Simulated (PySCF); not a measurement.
**CaCd: the SCF solver's settings**

Aim: find out which solver settings change the answer for CaCd.

Method: each script names its method and basis; program: PySCF 2.14.0.

2 further runs of the same task are left out: 1 for a known fault of the program, 1 that didn't finish.

### 1 The system as given

CaCd: 2 atoms, charge 0, spin multiplicity 1.

Bond lengths: Ca1–Cd2 2.841 Å.

### 2 The base run

Input file input.py:

```python
from pyscf import gto, dft

mol = gto.M(
    atom='Ca 0 0 0; Cd 0 0 2.841',
    basis='lanl2dz',
    ecp={'Ca': 'lanl2dz', 'Cd': 'lanl2dz'},
    charge=0,
    spin=0,
    verbose=4,
)
mf = dft.RKS(mol, xc='scan')
mf.kernel()
mf.mulliken_pop()
mf.dip_moment()
print('orbital energies (hartree):', mf.mo_energy[..., max(0, mol.nelec[1]-3):mol.nelec[0]+3].round(4))
```

Started as:

```sh
> OMP_NUM_THREADS=1 python input.py
```

The log of this run is left out.

It gives: E(SCF) = -84.396608 Eh, 11 cycles, μ = 1.23 D.

The bond length is a typed value, not an optimised one.

### 3 Point-group symmetry on

Run 1 changes point-group symmetry: off → on.

Edit input.py of step 2 so:

```diff
@@ -8,2 +8,3 @@
     spin=0,
+    symmetry=True,
     verbose=4,
```

Started as:

```sh
> OMP_NUM_THREADS=1 python input.py
```

Log:

```text
PySCF version 2.14.0

[INPUT] verbose = 4
[INPUT] num. atoms = 2
[INPUT] num. electrons = 22
[INPUT] charge = 0
[INPUT] spin (= nelec alpha-beta = 2S) = 0
[INPUT] symmetry True subgroup None
[INPUT] Mole.unit = angstrom
[INPUT] Symbol           X                Y                Z      unit          X                Y                Z       unit  Magmom
[INPUT]  1 Ca     0.000000000000   0.000000000000   0.000000000000 AA    0.000000000000   0.000000000000   0.000000000000 Bohr   0.0
[INPUT]  2 Cd     0.000000000000   0.000000000000   2.841000000000 AA    0.000000000000   0.000000000000   5.368711919889 Bohr   0.0

nuclear repulsion = 22.3517301338965
point group symmetry = Coov
symmetry origin: [0.       0.       3.789679]
symmetry axis x: [1. 0. 0.]
symmetry axis y: [0. 1. 0.]
symmetry axis z: [0. 0. 1.]
num. orbitals of irrep A1 = 12
num. orbitals of irrep E1x = 7
num. orbitals of irrep E1y = 7
num. orbitals of irrep E2x = 2
num. orbitals of irrep E2y = 2
number of shells = 11
number of NR pGTOs = 52
number of NR cGTOs = 30
basis = lanl2dz
ecp = {'Ca': 'lanl2dz', 'Cd': 'lanl2dz'}

******** <class 'pyscf.dft.rks_symm.SymAdaptedRKS'> ********
method = SymAdaptedRKS
initial guess = minao
damping factor = 0
level_shift factor = 0
DIIS = <class 'pyscf.scf.diis.CDIIS'>
diis_start_cycle = 1
diis_space = 8
diis_damp = 0
SCF conv_tol = 1e-09
SCF conv_tol_grad = None
SCF max_cycles = 50
direct_scf = True
direct_scf_tol = 1e-13
XC library pyscf.dft.libxc version 7.0.0
    S. Lehtola, C. Steigemann, M. J.T. Oliveira, and M. A.L. Marques.,  SoftwareX 7, 1–5 (2018)
XC functionals = scan
    J. Sun, A. Ruzsinszky, and J. P. Perdew.,  Phys. Rev. Lett. 115, 036402 (2015)
    J. Sun, A. Ruzsinszky, and J. P. Perdew.,  Phys. Rev. Lett. 115, 036402 (2015)
radial grids:
    Treutler-Ahlrichs [JCP 102, 346 (1995); DOI:10.1063/1.469408] (M4) radial grids

becke partition: Becke, JCP 88, 2547 (1988); DOI:10.1063/1.454033
pruning grids: <function nwchem_prune>
grids dens level: 3
symmetrized grids: True
atomic radii adjust function: <function treutler_atomic_radii_adjust>
small_rho_cutoff = 0
Freeze 0 electrons in irreps []
    22 free electrons in irreps A1 E1x E1y E2x E2y
Set gradient conv threshold to 3.16228e-05
Initial guess from minao.
tot grids = 42816
init E= -83.8772535495217
HOMO (E1y) = 0.1288928464463  LUMO (E1y) = 0.1288928464463  gap/eV = 0.00000

WARN: E1x HOMO 0.1288928464463 > system LUMO 0.1288928464463

WARN: E1y LUMO 0.1288928464463 < system HOMO 0.1288928464463

cycle= 1 E= -83.0252634480455  delta_E= 0.852  |g|= 2.01  |ddm|= 4.68
HOMO (A1) = -0.185833485810071  LUMO (E1y) = -0.147129169642303  gap/eV = 1.05320
cycle= 2 E= -84.0000220734423  delta_E= -0.975  |g|= 0.739  |ddm|= 4.53
HOMO (A1) = -0.115581336427039  LUMO (E1y) = -0.0817647721304995  gap/eV = 0.92020
cycle= 3 E= -84.276103019193  delta_E= -0.276  |g|= 0.27  |ddm|= 3.22
HOMO (A1) = -0.122662412224701  LUMO (E1y) = -0.0721032489807653  gap/eV = 1.37578
cycle= 4 E= -84.3493299930225  delta_E= -0.0732  |g|= 0.201  |ddm|= 2.17
HOMO (A1) = -0.121698714677705  LUMO (E1y) = -0.0754607524959826  gap/eV = 1.25820
cycle= 5 E= -84.3960130411753  delta_E= -0.0467  |g|= 0.0282  |ddm|=  1.1
HOMO (A1) = -0.128748316045649  LUMO (E1y) = -0.0808269727409543  gap/eV = 1.30401
cycle= 6 E= -84.3965847029048  delta_E= -0.000572  |g|= 0.00499  |ddm|= 0.19
HOMO (A1) = -0.129006140302309  LUMO (E1y) = -0.0812245122542777  gap/eV = 1.30020
cycle= 7 E= -84.3966075318544  delta_E= -2.28e-05  |g|= 0.000583  |ddm|= 0.031
HOMO (A1) = -0.129141342188533  LUMO (E1y) = -0.0812410296538384  gap/eV = 1.30343
cycle= 8 E= -84.3966078237282  delta_E= -2.92e-07  |g|= 0.000313  |ddm|= 0.00902
HOMO (A1) = -0.129193077313863  LUMO (E1y) = -0.0813327845131652  gap/eV = 1.30234
cycle= 9 E= -84.3966078955373  delta_E= -7.18e-08  |g|= 0.000136  |ddm|= 0.00222
HOMO (A1) = -0.129205418911096  LUMO (E1y) = -0.0813301299697451  gap/eV = 1.30275
cycle= 10 E= -84.3966079272278  delta_E= -3.17e-08  |g|= 2.11e-05  |ddm|= 0.000953
HOMO (A1) = -0.129206936164455  LUMO (E1y) = -0.0813307566282786  gap/eV = 1.30278
cycle= 11 E= -84.3966079276309  delta_E= -4.03e-10  |g|= 9.07e-06  |ddm|= 9.43e-05
HOMO (A1) = -0.129207373519553  LUMO (E1y) = -0.0813309137489259  gap/eV = 1.30278
Extra cycle  E= -84.3966079276272  delta_E= 3.72e-12  |g|= 8.1e-06  |ddm|= 3.09e-05
converged SCF energy = -84.3966079276272
 ** Mulliken pop  **
pop of  0 Ca 3s           2.01327
pop of  0 Ca 4s           0.29941
pop of  0 Ca 5s           1.29659
pop of  0 Ca 3px          1.98914
pop of  0 Ca 3py          1.98914
pop of  0 Ca 3pz          1.99058
pop of  0 Ca 4px          0.01233
pop of  0 Ca 4py          0.01233
pop of  0 Ca 4pz          0.10308
pop of  0 Ca 5px         -0.00037
pop of  0 Ca 5py         -0.00037
pop of  0 Ca 5pz         -0.06030
pop of  1 Cd 5s           0.61102
pop of  1 Cd 6s           1.45609
pop of  1 Cd 5px          0.00049
pop of  1 Cd 5py          0.00049
pop of  1 Cd 5pz          0.15582
pop of  1 Cd 6px         -0.00016
pop of  1 Cd 6py         -0.00016
pop of  1 Cd 6pz          0.13394
pop of  1 Cd 4dxy         1.78854
pop of  1 Cd 4dyz         1.77955
pop of  1 Cd 4dz^2        1.77596
pop of  1 Cd 4dxz         1.77955
pop of  1 Cd 4dx2-y2      1.78854
pop of  1 Cd 5dxy         0.21146
pop of  1 Cd 5dyz         0.21901
pop of  1 Cd 5dz^2        0.22453
pop of  1 Cd 5dxz         0.21901
pop of  1 Cd 5dx2-y2      0.21146
 ** Mulliken atomic charges  **
charge of    0Ca =      0.35515
charge of    1Cd =     -0.35515
Dipole moment(X, Y, Z, Debye):  0.00000,  0.00000,  1.22541
orbital energies (hartree): [-0.5943 -0.2559 -0.1292 -0.0813 -0.0813 -0.0544]
```

Run time: 2.1 s. Hardware: 1 thread of Arm Neoverse V1, shared host.

Outcome: E(SCF) = -84.396608 Eh (no change), 11 cycles, μ = 1.23 D.

### 4 DIIS space 12

Run 2 changes DIIS space: default → 12.

Edit input.py of step 2 so:

```diff
@@ -11,2 +11,3 @@
 mf = dft.RKS(mol, xc='scan')
+mf.diis_space = 12
 mf.kernel()
```

Started as:

```sh
> OMP_NUM_THREADS=1 python input.py
```

Log, cut to the lines that bear on the results:

```text
[lines on the frontier levels of each cycle are left out]
[... 7 set-up lines left out, the same as in an earlier log ...]
[INPUT] symmetry False subgroup None
[... 12 set-up lines left out, the same as in an earlier log ...]
******** <class 'pyscf.dft.rks.RKS'> ********
method = RKS
[... 5 set-up lines left out, the same as in an earlier log ...]
diis_space = 12
[... 17 set-up lines left out, the same as in an earlier log ...]
symmetrized grids: False
[... 5 set-up lines left out, the same as in an earlier log ...]
init E= -83.8772535495217

cycle= 1 E= -83.0252946661402  delta_E= 0.852  |g|= 2.01  |ddm|= 4.68
cycle= 2 E= -84.0026616276728  delta_E= -0.977  |g|= 0.732  |ddm|= 4.53
cycle= 3 E= -84.2738059983448  delta_E= -0.271  |g|= 0.273  |ddm|= 3.22
cycle= 4 E= -84.3500759417185  delta_E= -0.0763  |g|= 0.199  |ddm|= 2.18
cycle= 5 E= -84.3960314426399  delta_E= -0.046  |g|= 0.0283  |ddm|= 1.09
cycle= 6 E= -84.3965855067804  delta_E= -0.000554  |g|= 0.00495  |ddm|= 0.19
cycle= 7 E= -84.3966075201182  delta_E= -2.2e-05  |g|= 0.000596  |ddm|= 0.0307
cycle= 8 E= -84.3966078226614  delta_E= -3.03e-07  |g|= 0.000312  |ddm|= 0.00904
cycle= 9 E= -84.3966078948822  delta_E= -7.22e-08  |g|= 0.000138  |ddm|= 0.00225
cycle= 10 E= -84.3966079270982  delta_E= -3.22e-08  |g|= 2.44e-05  |ddm|= 0.000955
cycle= 11 E= -84.3966079276641  delta_E= -5.66e-10  |g|= 1.72e-06  |ddm|= 0.00011
Extra cycle  E= -84.3966079276603  delta_E= 3.84e-12  |g|= 2.36e-06  |ddm|= 1.86e-05
converged SCF energy = -84.3966079276603
 ** Mulliken pop  **
pop of  0 Ca 3s           2.01327
pop of  0 Ca 4s           0.29941
pop of  0 Ca 5s           1.29659
pop of  0 Ca 3px          1.98914
pop of  0 Ca 3py          1.98914
pop of  0 Ca 3pz          1.99058
pop of  0 Ca 4px          0.01233
pop of  0 Ca 4py          0.01233
pop of  0 Ca 4pz          0.10308
pop of  0 Ca 5px         -0.00037
pop of  0 Ca 5py         -0.00037
pop of  0 Ca 5pz         -0.06030
pop of  1 Cd 5s           0.61102
pop of  1 Cd 6s           1.45609
pop of  1 Cd 5px          0.00049
pop of  1 Cd 5py          0.00049
pop of  1 Cd 5pz          0.15582
pop of  1 Cd 6px         -0.00016
pop of  1 Cd 6py         -0.00016
pop of  1 Cd 6pz          0.13394
pop of  1 Cd 4dxy         1.78854
pop of  1 Cd 4dyz         1.77955
pop of  1 Cd 4dz^2        1.77596
pop of  1 Cd 4dxz         1.77955
pop of  1 Cd 4dx2-y2      1.78854
pop of  1 Cd 5dxy         0.21146
pop of  1 Cd 5dyz         0.21901
pop of  1 Cd 5dz^2        0.22453
pop of  1 Cd 5dxz         0.21901
pop of  1 Cd 5dx2-y2      0.21146
 ** Mulliken atomic charges  **
charge of    0Ca =      0.35515
charge of    1Cd =     -0.35515
Dipole moment(X, Y, Z, Debye): -0.00000,  0.00000,  1.22532
orbital energies (hartree): [-0.5943 -0.2559 -0.1292 -0.0813 -0.0813 -0.0544]
```

It took 2 s on 1 thread of Arm Neoverse V1, shared host.

Result: E(SCF) = -84.396608 Eh (no change), 11 cycles, μ = 1.23 D.

### 5 DIIS space 4

Run 3 changes DIIS space: default → 4.

Edit input.py of step 2 so:

```diff
@@ -11,2 +11,3 @@
 mf = dft.RKS(mol, xc='scan')
+mf.diis_space = 4
 mf.kernel()
```

Started as:

```sh
> OMP_NUM_THREADS=1 python input.py
```

Log, cut to the lines that bear on the results:

```text
[lines on the frontier levels of each cycle are left out]
[... 27 set-up lines left out, the same as in an earlier log ...]
diis_space = 4
[... 23 set-up lines left out, the same as in an earlier log ...]
init E= -83.8772535495217

cycle= 1 E= -83.0252946661402  delta_E= 0.852  |g|= 2.01  |ddm|= 4.68
cycle= 2 E= -84.0026616276728  delta_E= -0.977  |g|= 0.732  |ddm|= 4.53
cycle= 3 E= -84.2738059983448  delta_E= -0.271  |g|= 0.273  |ddm|= 3.22
cycle= 4 E= -84.3500759417185  delta_E= -0.0763  |g|= 0.199  |ddm|= 2.18
cycle= 5 E= -84.3960314426399  delta_E= -0.046  |g|= 0.0283  |ddm|= 1.09
cycle= 6 E= -84.3965872666245  delta_E= -0.000556  |g|= 0.00483  |ddm|= 0.191
cycle= 7 E= -84.3966073154207  delta_E= -2e-05  |g|= 0.000719  |ddm|= 0.0275
cycle= 8 E= -84.3966078371547  delta_E= -5.22e-07  |g|= 0.000344  |ddm|= 0.0104
cycle= 9 E= -84.3966079176912  delta_E= -8.05e-08  |g|= 7.34e-05  |ddm|= 0.00162
cycle= 10 E= -84.3966079206414  delta_E= -2.95e-09  |g|= 6.13e-05  |ddm|= 0.00107
cycle= 11 E= -84.39660792766  delta_E= -7.02e-09  |g|= 4.54e-06  |ddm|= 0.000413
cycle= 12 E= -84.3966079276646  delta_E= -4.63e-12  |g|= 1.95e-06  |ddm|= 1.3e-05
Extra cycle  E= -84.3966079276629  delta_E= 1.73e-12  |g|= 1.73e-06  |ddm|= 1.97e-05
converged SCF energy = -84.3966079276629
 ** Mulliken pop  **
pop of  0 Ca 3s           2.01327
pop of  0 Ca 4s           0.29941
pop of  0 Ca 5s           1.29659
pop of  0 Ca 3px          1.98914
pop of  0 Ca 3py          1.98914
pop of  0 Ca 3pz          1.99058
pop of  0 Ca 4px          0.01233
pop of  0 Ca 4py          0.01233
pop of  0 Ca 4pz          0.10308
pop of  0 Ca 5px         -0.00037
pop of  0 Ca 5py         -0.00037
pop of  0 Ca 5pz         -0.06030
pop of  1 Cd 5s           0.61102
pop of  1 Cd 6s           1.45609
pop of  1 Cd 5px          0.00049
pop of  1 Cd 5py          0.00049
pop of  1 Cd 5pz          0.15582
pop of  1 Cd 6px         -0.00016
pop of  1 Cd 6py         -0.00016
pop of  1 Cd 6pz          0.13394
pop of  1 Cd 4dxy         1.78854
pop of  1 Cd 4dyz         1.77955
pop of  1 Cd 4dz^2        1.77596
pop of  1 Cd 4dxz         1.77955
pop of  1 Cd 4dx2-y2      1.78854
pop of  1 Cd 5dxy         0.21146
pop of  1 Cd 5dyz         0.21901
pop of  1 Cd 5dz^2        0.22453
pop of  1 Cd 5dxz         0.21901
pop of  1 Cd 5dx2-y2      0.21146
 ** Mulliken atomic charges  **
charge of    0Ca =      0.35516
charge of    1Cd =     -0.35516
Dipole moment(X, Y, Z, Debye): -0.00000,  0.00000,  1.22530
orbital energies (hartree): [-0.5943 -0.2559 -0.1292 -0.0813 -0.0813 -0.0544]
```

It took 2.1 s on 1 thread of Arm Neoverse V1, shared host.

Result: E(SCF) = -84.396608 Eh (no change), 12 cycles, μ = 1.23 D.

### 6 Damping 0.8

Run 4 changes damping: none → 0.8.

Edit input.py of step 2 so:

```diff
@@ -11,2 +11,4 @@
 mf = dft.RKS(mol, xc='scan')
+mf.damp = 0.8
+mf.diis_start_cycle = 8
 mf.kernel()
```

Started as:

```sh
> OMP_NUM_THREADS=1 python input.py
```

Log:

```text
[... 23 set-up lines left out, the same as in an earlier log ...]
damping factor = 0.8
[... 2 set-up lines left out, the same as in an earlier log ...]
diis_start_cycle = 8
[... 24 set-up lines left out, the same as in an earlier log ...]
init E= -83.8772535495217

WARN: HOMO 0.128892846443666 == LUMO 0.128892846446302

cycle= 1 E= -83.0252946661402  delta_E= 0.852  |g|= 2.01  |ddm|= 4.68
  HOMO = 0.0763126385290309  LUMO = 0.106066058650538  gap/eV = 0.80963
cycle= 2 E= -84.1030564959006  delta_E= -1.08  |g|= 1.01  |ddm|= 3.15
  HOMO = 0.0322059925384275  LUMO = 0.0679857385352403  gap/eV = 0.97362
cycle= 3 E= -84.2751828618062  delta_E= -0.172  |g|= 0.617  |ddm|= 0.554
  HOMO = -0.000521009015008955  LUMO = 0.0392593054850092  gap/eV = 1.08248
cycle= 4 E= -84.3364696209474  delta_E= -0.0613  |g|= 0.407  |ddm|= 0.358
  HOMO = -0.0255488587433776  LUMO = 0.0172666587813102  gap/eV = 1.16507
cycle= 5 E= -84.3625200040507  delta_E= -0.0261  |g|= 0.282  |ddm|= 0.258
  HOMO = -0.0450322127231402  LUMO = 5.34823644334081e-05  gap/eV = 1.22684
cycle= 6 E= -84.3750569364665  delta_E= -0.0125  |g|= 0.204  |ddm|= 0.191
  HOMO = -0.060373016718914  LUMO = -0.013679144736915  gap/eV = 1.27060
cycle= 7 E= -84.3817849789367  delta_E= -0.00673  |g|= 0.153  |ddm|= 0.146
  HOMO = -0.123921907458293  LUMO = -0.0753387359526795  gap/eV = 1.32202
cycle= 8 E= -84.3954984954325  delta_E= -0.0137  |g|= 0.0463  |ddm|= 1.01
  HOMO = -0.125828824338992  LUMO = -0.0788559163860205  gap/eV = 1.27820
cycle= 9 E= -84.3962424970391  delta_E= -0.000744  |g|= 0.0327  |ddm|= 0.388
  HOMO = -0.128277344004716  LUMO = -0.0803999712718771  gap/eV = 1.30281
cycle= 10 E= -84.39658221991  delta_E= -0.00034  |g|= 0.00402  |ddm|= 0.0701
  HOMO = -0.128694871427169  LUMO = -0.0811402988398814  gap/eV = 1.29403
cycle= 11 E= -84.3965793486227  delta_E= 2.87e-06  |g|= 0.00463  |ddm|= 0.0512
  HOMO = -0.129102035763987  LUMO = -0.0811964905932889  gap/eV = 1.30358
cycle= 12 E= -84.3966077135481  delta_E= -2.84e-05  |g|= 0.000443  |ddm|= 0.0274
  HOMO = -0.129209073914429  LUMO = -0.0813560154011675  gap/eV = 1.30215
cycle= 13 E= -84.3966078755771  delta_E= -1.62e-07  |g|= 0.000172  |ddm|= 0.00418
  HOMO = -0.129206952142393  LUMO = -0.081331127720634  gap/eV = 1.30277
cycle= 14 E= -84.3966079276094  delta_E= -5.2e-08  |g|= 6.64e-06  |ddm|= 0.0013
  HOMO = -0.129207165479399  LUMO = -0.0813309458371719  gap/eV = 1.30278
cycle= 15 E= -84.3966079276667  delta_E= -5.73e-11  |g|= 6.88e-07  |ddm|= 5.49e-05
  HOMO = -0.129207194247347  LUMO = -0.0813308763694996  gap/eV = 1.30278
Extra cycle  E= -84.3966079276659  delta_E= 7.67e-13  |g|= 9.85e-07  |ddm|= 1.2e-05
converged SCF energy = -84.3966079276659
 ** Mulliken pop  **
pop of  0 Ca 3s           2.01327
pop of  0 Ca 4s           0.29941
pop of  0 Ca 5s           1.29659
pop of  0 Ca 3px          1.98914
pop of  0 Ca 3py          1.98914
pop of  0 Ca 3pz          1.99058
pop of  0 Ca 4px          0.01233
pop of  0 Ca 4py          0.01233
pop of  0 Ca 4pz          0.10308
pop of  0 Ca 5px         -0.00037
pop of  0 Ca 5py         -0.00037
pop of  0 Ca 5pz         -0.06030
pop of  1 Cd 5s           0.61102
pop of  1 Cd 6s           1.45609
pop of  1 Cd 5px          0.00049
pop of  1 Cd 5py          0.00049
pop of  1 Cd 5pz          0.15582
pop of  1 Cd 6px         -0.00016
pop of  1 Cd 6py         -0.00016
pop of  1 Cd 6pz          0.13394
pop of  1 Cd 4dxy         1.78854
pop of  1 Cd 4dyz         1.77955
pop of  1 Cd 4dz^2        1.77596
pop of  1 Cd 4dxz         1.77955
pop of  1 Cd 4dx2-y2      1.78854
pop of  1 Cd 5dxy         0.21146
pop of  1 Cd 5dyz         0.21901
pop of  1 Cd 5dz^2        0.22453
pop of  1 Cd 5dxz         0.21901
pop of  1 Cd 5dx2-y2      0.21146
 ** Mulliken atomic charges  **
charge of    0Ca =      0.35516
charge of    1Cd =     -0.35516
Dipole moment(X, Y, Z, Debye):  0.00000,  0.00000,  1.22525
orbital energies (hartree): [-0.5943 -0.2559 -0.1292 -0.0813 -0.0813 -0.0544]
```

It took 2.4 s on 1 thread of Arm Neoverse V1, shared host.

This run: E(SCF) = -84.396608 Eh (no change), 15 cycles, μ = 1.23 D.

The script also starts DIIS later, which adds to the count of cycles.

### 7 Comparison

```tsv
run	E(SCF) (hartree)	from base (eV)	cycles	gap (eV)	SCF dipole (D)
base	-84.396608	0	11	1.30	1.23
point-group symmetry on	-84.396608	0.0000	11	1.30	1.23
DIIS space 12	-84.396608	0.0000	11	1.30	1.23
DIIS space 4	-84.396608	0.0000	12	1.30	1.23
damping 0.8	-84.396608	0.0000	15	1.30	1.23
```

Wall time on 1 thread of Arm Neoverse V1, shared host, start-up included: base 2.1 s; point-group symmetry on 2.1 s; DIIS space 12 2 s; DIIS space 4 2.1 s; damping 0.8 2.4 s.

Distance from each run's final energy (log10 hartree) by cycle:

```tsv
run	cycle 1	cycle 2	cycle 3	cycle 5	cycle 8	cycle 12
base	0.1	-0.4	-0.9	-3.2	-7.0	done
point-group symmetry on	0.1	-0.4	-0.9	-3.2	-7.0	done
DIIS space 12	0.1	-0.4	-0.9	-3.2	-7.0	done
DIIS space 4	0.1	-0.4	-0.9	-3.2	-7.0	< -11
damping 0.8	0.1	-0.5	-0.9	-1.5	-3.0	-6.7
```

**Reading.** The SCF energy stays the same, to the digits that matter, with point-group symmetry on or DIIS space 12 or DIIS space 4 or damping 0.8. The base needs 11 cycles and the run with damping 0.8 needs 15.
